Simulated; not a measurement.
Crystal: CuNiPd.

```
Pd Cu Ni
1.0
     2.65919    0.00000    0.00000
    -1.32959    2.30292    0.00000
     0.00000    0.00000    6.35282
Pd Cu Ni
1 1 1
Direct
  0.33333 0.66667 0.66499
  0.00000 0.00000 0.01273
  0.66667 0.33333 0.32227
```

The cell comes from a database or a generator and needn't be the stable form of this composition.

Alike in all runs: program unnamed; functional PBEsol; potentials or basis built-in PAW; cutoff 420 eV (not typed: the program's choice for these potentials); k mesh 11 × 11 × 4; occupations fermi-dirac, width 0.05 eV.

The same cell was started in several ways:

| start | free energy over the lowest (meV/atom) | net moment (μB) | site or absolute moments (μB) | gap |
| --- | --- | --- | --- | --- |
| collinear spin, ferromagnetic start of up to 1 μB | 0.0 | 0.65 | Pd +0.09; Cu +0.02; Ni +0.59 | none (metal or under the smearing width) |
| collinear spin, ferrimagnetic start of up to 0.6 μB | 0.0 | -0.65 | Pd -0.09; Cu -0.02; Ni -0.59 | none (metal or under the smearing width) |
| collinear spin, random start of up to 1.12 μB | 0.0 | -0.65 | Pd -0.09; Cu -0.02; Ni -0.59 | none (metal or under the smearing width) |
| no spin polarisation | 9.8 | - | - | none (metal or under the smearing width) |
| collinear spin, ferromagnetic start of up to 2.5 μB | 0.0 | 0.65 | Pd +0.09; Cu +0.02; Ni +0.59 | none (metal or under the smearing width) |
| collinear spin, antiferromagnetic start of up to 1 μB | 0.0 | -0.65 | Pd -0.09; Cu -0.02; Ni -0.59 | none (metal or under the smearing width) |

Allowing spin polarisation gains 10 meV/atom. A still lower state may exist.

Run times: 6 timed runs behind this (PBEsol single point; inputs of 3 atoms) took 1.3 to 5 s of wall time each (median 4.5 s), on 2 threads of AMD EPYC 9R45 (Zen 5). Launch command: `dft run input.yaml --threads 2 --pin off --max-ram 5632MiB --backend cpu --events-out ev --progress --plain --runs-dir out`. The hosts were shared with other jobs. The program was a development build.
